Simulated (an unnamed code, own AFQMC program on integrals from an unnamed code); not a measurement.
# RuOF (doublet): quantum Monte Carlo beside coupled cluster at angle O2–Ru1–F3 = 180.0°, def2-SVP, part 2 of 2

unnamed code, Gaussian basis, and an in-house AFQMC program on its integrals; all values are calculated; def2-SVP, frozen cores. Earlier steps stand in the parts before.

## 8. wB97M-V (unrestricted)

in.yaml

```yaml
crystal:
  periodic: [false, false, false]
  atoms:
    - {symbol: Ru, position_ang: [0.000000, 0.000000, -0.069300]}
    - {symbol: O, position_ang: [0.000000, 0.000000, -1.684400]}
    - {symbol: F, position_ang: [0.000000, 0.000000, 1.753700]}
basis:
  gaussian: {orbitals: def2-SVP}
magnetization: {spin_polarized: true, initial_magnetization: 1}
hamiltonian: {xc: {name: wB97M-V}}
output: {orbitals: {seedname: orbitals}}
```

Run with:

```bash
dft run in.yaml --threads 1 --pin off --events-out ev --progress --plain --max-ram 8192MiB --backend cpu
```

Standard output (excerpt; [...] marks lines left out):

```text
Functional definition: wB97M-V
  name "wB97M-V"
  cite "Mardirossian & Head-Gordon, J. Chem. Phys. 144, 214110 (2016) doi:10.1063/1.4952647"
  cite "Becke, J. Chem. Phys. 107, 8554 (1997) doi:10.1063/1.475007"
  cite "Vydrov & Van Voorhis, J. Chem. Phys. 133, 244103 (2010) doi:10.1063/1.3521275"
  # Of w^i u^j: cxij and so on, Table III.
[...]
  gx(w, u) = 1 - cx + cx01*u + cx10*w
  gss(w, u) = css00 + css04*u^4 + css10*w + css20*w^2 + css43*w^4*u^3
  gos(w, u) = cos00 + cos10*w + (cos20 + cos21*u)*w^2 + (cos60 + cos61*u)*w^6
[...]
      + integral(e_c_pw_mod_opposite_spin*gos(b97_w_opposite, b97_u_opposite)) + vv10(b, c)
588 factors; integrals over basis functions are off by at most 1.3e-3 eV
124 factors; integrals over basis functions are off by at most 2.0e-5 eV
[...]
mean field -7336.93740897 eV, -269.6274766250 hartree, gradient 6.8e-6 eV, S^2 0.751700; 2 other end points of the search recorded, 0 dependent functions left out
reference -7336.93746625 eV, -269.6274787298 hartree; 17, 16 occupied and 42, 43 virtual orbitals, 588 factors
Total energy: -7336.93746625 eV, -269.6274787298 hartree
```

Run time: 17 s. Hardware: 1 thread of AMD EPYC 7R13 (Zen 3), shared host; peak memory 1.7 GiB.

From the report: ⟨S²⟩ of the determinant 0.752 (pure doublet: 0.75).

## 9. B2PLYP (unrestricted)

Changes to in.yaml since step 8:

```diff
@@ -9,3 +9,3 @@
 magnetization: {spin_polarized: true, initial_magnetization: 1}
-hamiltonian: {xc: {name: wB97M-V}}
-output: {orbitals: {seedname: orbitals}}
+hamiltonian: {xc: {name: B2PLYP}}
+correlation: {electrons: outside_noble_gas}
```

Launched as before.

Standard output (excerpt; [...] marks lines left out):

```text
Functional definition: B2PLYP
  name "B2PLYP"
  cite "Grimme, J. Chem. Phys. 124, 034108 (2006) doi:10.1063/1.2148954"
  cite "Becke, Phys. Rev. A 38, 3098 (1988) doi:10.1103/PhysRevA.38.3098"
  cite "Lee, Yang & Parr, Phys. Rev. B 37, 785 (1988) doi:10.1103/PhysRevB.37.785"
[...]
588 factors; integrals over basis functions are off by at most 1.3e-3 eV
[...]
mean field -7325.60679944 eV, -269.2110844047 hartree, gradient 2.8e-6 eV, S^2 0.977905; 8 other end points of the search recorded, 0 dependent functions left out
6 core orbitals not correlated: weight in the atoms' cores, before any rotation towards them, 0.991 or more for the frozen orbitals, at most 0.006 for the correlated occupied ones
reference -7325.60694031 eV, -269.2110895818 hartree; 11, 10 occupied and 42, 43 virtual orbitals, 588 factors
second order -22.82934051 eV of doubles, -0.00000000 eV of singles
Total energy: -7331.77086225 eV, -269.4376095350 hartree
```

It took 13 s on 1 thread of AMD EPYC 7R13 (Zen 3), shared host; peak memory 1.7 GiB.

From the report: ⟨S²⟩ of the determinant 0.978 (pure doublet: 0.75).

## 10. Phaseless AFQMC, CISD trial on UHF

It reads the integrals that the CCSD(T) run on this determinant wrote.

Run with:

```bash
afqmc ham --method phaseless --trial cisd --walkers 4000 --populations 20 --least-time 60 --time-step 0.005 --steps-per-block 50 --equilibration-blocks 40 --max-blocks 4000 --target-error 0.00028 --factor-cut 1e-05 --start spin_pure --seed 1346 --release-times 0.24,0.48,0.8,1.2 --release-step 0.04 --release-every 4 --taylor-order 6
```

Standard output:

```text
orbitals 53  electrons 11 10  factors 442 of 588
reference energy -268.16081686 Eh
CCSD correlation -0.60696284 Eh in 19 cycles, weight of the determinant in the CISD state 0.7704
energy of the start -268.749606 Eh
 block  time / (1/Eh)  mean weight  energy / Eh
     1     0.250  0.9995  -268.751392
     2     0.500  1.0001  -268.768573
     3     0.750  1.0004  -268.779871
     4     1.000  1.0000  -268.787035
     5     1.250  1.0001  -268.790035
     6     1.500  0.9997  -268.792582
     7     1.750  0.9996  -268.794539
     8     2.000  0.9998  -268.796559
     9     2.250  1.0003  -268.795441
    10     2.500  0.9997  -268.797141
    13     3.250  1.0002  -268.800465
    19     4.750  0.9999  -268.807837
    25     6.250  1.0000  -268.807141
    31     7.750  0.9998  -268.807746
    37     9.250  0.9998  -268.810211
    43    10.750  0.9998  -268.806352
    49    12.250  1.0005  -268.804286
    55    13.750  1.0002  -268.802268
    61    15.250  1.0000  -268.797401
    67    16.750  0.9996  -268.795149
    73    18.250  1.0002  -268.805630
    79    19.750  0.9999  -268.805106
    85    21.250  0.9996  -268.797140
    91    22.750  1.0002  -268.802468
    97    24.250  0.9995  -268.801308
   103    25.750  1.0003  -268.802194
   109    27.250  1.0005  -268.802354
   115    28.750  0.9995  -268.807168
   121    30.250  1.0002  -268.801198
   127    31.750  1.0005  -268.809032
   133    33.250  1.0001  -268.801117
   139    34.750  1.0003  -268.801175
   145    36.250  1.0000  -268.801416
   151    37.750  1.0003  -268.800518
   157    39.250  0.9998  -268.796498
   163    40.750  0.9994  -268.797740
   169    42.250  0.9995  -268.802915
   175    43.750  1.0002  -268.797638
   181    45.250  1.0003  -268.803202
   187    46.750  1.0006  -268.802922
   193    48.250  0.9997  -268.801460
   199    49.750  0.9990  -268.802418
   205    51.250  1.0005  -268.800996
   211    52.750  0.9999  -268.806317
   217    54.250  1.0002  -268.799560
   223    55.750  1.0002  -268.800610
   229    57.250  1.0002  -268.802197
   235    58.750  0.9996  -268.799314
   241    60.250  0.9999  -268.800497
   247    61.750  1.0006  -268.800327
error from the spread of 20 populations
released: time / (1/Eh)  energy / Eh  error  mean overlap
  0.24  -268.803612  0.000335  0.9974
  0.48  -268.797216  0.007073  0.9943
  0.80  -268.804835  0.000429  0.9894
  1.20  -268.803853  0.002031  0.9831
energy -268.802064 +/- 0.000400 Eh
```

Energy -7314.4768 ± 0.0109 eV. Caveats: constraint bias not in the error.

## 11. Phaseless AFQMC, single-determinant trial on UHF

It reads the integrals that the CCSD(T) run on this determinant wrote.

Run with:

```bash
afqmc ham --method phaseless --trial hf --walkers 4000 --populations 20 --least-time 40 --time-step 0.005 --steps-per-block 20 --equilibration-blocks 160 --max-blocks 4000 --target-error 0.0013999999999999998 --factor-cut 1e-05 --start spin_pure --seed 9143 --taylor-order 6
```

Standard output:

```text
orbitals 53  electrons 11 10  factors 442 of 588
reference energy -268.16081686 Eh
CCSD correlation -0.60696284 Eh in 19 cycles, weight of the determinant in the CISD state 0.7704
energy of the start -268.164584 Eh
 block  time / (1/Eh)  mean weight  energy / Eh
     1     0.100  1.0043  -268.363567
     2     0.200  1.0052  -268.487049
     3     0.300  1.0050  -268.567072
     4     0.400  1.0044  -268.617233
     5     0.500  1.0034  -268.649543
     6     0.600  1.0031  -268.673101
     7     0.700  1.0020  -268.699665
     8     0.800  1.0015  -268.714443
     9     0.900  1.0019  -268.718499
    10     1.000  1.0012  -268.730283
    17     1.700  0.9998  -268.771115
    25     2.500  0.9997  -268.799495
    33     3.300  0.9997  -268.812242
    41     4.100  0.9999  -268.805763
    49     4.900  0.9999  -268.806552
    57     5.700  0.9997  -268.817717
    65     6.500  1.0002  -268.830420
    73     7.300  1.0007  -268.816648
    81     8.100  0.9998  -268.803886
    89     8.900  0.9998  -268.815355
    97     9.700  1.0002  -268.814707
   105    10.500  1.0005  -268.821268
   113    11.300  0.9992  -268.813433
   121    12.100  1.0004  -268.814346
   129    12.900  1.0007  -268.824280
   137    13.700  1.0002  -268.801327
   145    14.500  0.9997  -268.791689
   153    15.300  0.9999  -268.802557
   161    16.100  1.0006  -268.817552
   169    16.900  0.9998  -268.820353
   177    17.700  1.0003  -268.809556
   185    18.500  0.9998  -268.807148
   193    19.300  0.9997  -268.810413
   201    20.100  1.0004  -268.796841
   209    20.900  1.0003  -268.803946
   217    21.700  1.0002  -268.799827
   225    22.500  1.0013  -268.806237
   233    23.300  0.9999  -268.838763
   241    24.100  1.0003  -268.811640
   249    24.900  0.9995  -268.827518
   257    25.700  1.0009  -268.793130
   265    26.500  0.9999  -268.794441
   273    27.300  1.0000  -268.806452
   281    28.100  0.9996  -268.798547
   289    28.900  1.0004  -268.800696
   297    29.700  0.9998  -268.821775
   305    30.500  1.0005  -268.809875
   313    31.300  0.9998  -268.797380
   321    32.100  0.9999  -268.799819
   329    32.900  1.0010  -268.817843
   337    33.700  0.9999  -268.818998
   345    34.500  1.0000  -268.807621
error from the spread of 20 populations
energy -268.806266 +/- 0.002327 Eh
```

Energy -7314.5911 ± 0.0633 eV. Caveats: constraint bias not in the error; error above the target.

## 12. AFQMC on the ladder

On the UHF determinant, counted from CCSD(T) (a yardstick, not exact):

```
                                                              level  energy (eV)  from CCSD(T) (kJ/mol)  statistical error (kJ/mol)
                                                                 HF   -7297.0276                +1679.0                                     
                                                                MP2   -7314.1936                  +22.8                                     
                                                               CCSD   -7313.5439                  +85.5                                     
                                                            CCSD(T)   -7314.4296                    0.0                                     
              Phaseless AFQMC, CISD trial, step 0.005, 4000 walkers   -7314.4768                   -4.5                         1.0
Phaseless AFQMC, single-determinant trial, step 0.005, 4000 walkers   -7314.5911                  -15.6                         6.1
```

The functionals' totals stand on their own zeros and serve differences with other points: PBE -7337.668 eV; r2SCAN -7339.996 eV; PBE0 -7335.587 eV; B3LYP -7341.787 eV; wB97M-V -7336.937 eV; B2PLYP -7331.771 eV.

## 13. What came out

The summary covers parts 1 to 2.

| quantity | value |
| --- | --- |
| Phaseless AFQMC, CISD trial on UHF from CCSD(T) | -4.5 ± 1.0 kJ/mol |
| Phaseless AFQMC, single-determinant trial on UHF from CCSD(T) | -15.6 ± 6.1 kJ/mol |

**Reading.** On UHF the phaseless walk with the CISD trial lies -4.5 kJ/mol from CCSD(T), 4 times its error bar. Error bars are statistical and leave out the constraint, the time step and what remains of the start. Ru carries a core potential, and spin-orbit coupling is left out.
